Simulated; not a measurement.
The system is Yb3SnC.

```
CELL_PARAMETERS angstrom
5.91485 0.00000 0.00000
0.00000 5.91485 0.00000
0.00000 0.00000 5.91485
ATOMIC_POSITIONS crystal
Yb 0.50000 0.50000 0.00000
Yb 0.50000 0.00000 0.50000
Yb 0.00000 0.50000 0.50000
Sn 0.50000 0.50000 0.50000
C 0.00000 0.00000 0.00000
```

The cell comes from a database or a generator and needn't be the stable form of this composition.

```yaml
Program: an electronic-structure code
Task: single point
Functional: PBE
Potentials_or_basis: built-in PAW
Cutoff: "420 eV (not typed: the program's choice for these potentials)"
k_mesh: 5 × 5 × 5
Occupations: fermi-dirac, width 0.05 eV
Spin: collinear spin, ferromagnetic start
Starting_moments: "[1.0, 1.0, 1.0, 0.0, 0.0] μB"
```

On this cell: pressure -0.3 GPa; largest force zero by symmetry; net moment 1.90 μB per cell; site moments Yb +0.03; Sn +0.01; C +1.81 μB; band gap on the k mesh none (metal or under the smearing width).

The same run follows on a disturbed copy (atoms moved at random, drawn with an rms of 0.05 Å):

```
CELL_PARAMETERS angstrom
5.91485 0.00000 0.00000
0.00000 5.91485 0.00000
0.00000 0.00000 5.91485
ATOMIC_POSITIONS crystal
Yb 0.49886 0.50162 0.99398
Yb 0.49083 0.00291 0.49664
Yb 0.99907 0.50016 0.50031
Sn 0.49816 0.50188 0.49842
C 0.00214 0.99564 0.00884
```

Q: What changes?

A: The energy (extrapolated to zero smearing) moves by -0.1 meV/atom; pressure -0.3 GPa; largest force 0.222 eV/Å; net moment 1.90 μB per cell; site moments Yb +0.03; Sn +0.01; C +1.79 μB; band gap on the k mesh none (metal or under the smearing width).

Forces in eV/Å, atoms in the order of the input:
```
Yb  -0.016  0.026  0.220
Yb  -0.041 -0.056 -0.057
Yb  -0.055  0.021 -0.046
Sn   0.062  0.035 -0.172
C    0.050 -0.026  0.055
```

Caveats: spin-orbit coupling is left out, which moves the levels of the heavy elements; without U or exact exchange the f levels are misplaced, which can close gaps and shift moments and volumes.

Run times: of two timed runs behind this (PBE single point; inputs of 5 atoms), the shorter took 16 s of wall time and the longer 3.8 min, on 2 threads of Arm Neoverse V1. Launch command: `dft run input.yaml --threads 2 --pin off --max-ram 5120MiB --backend cpu --events-out ev --progress --plain --runs-dir out`. The hosts were shared with other jobs. The program was a development build.
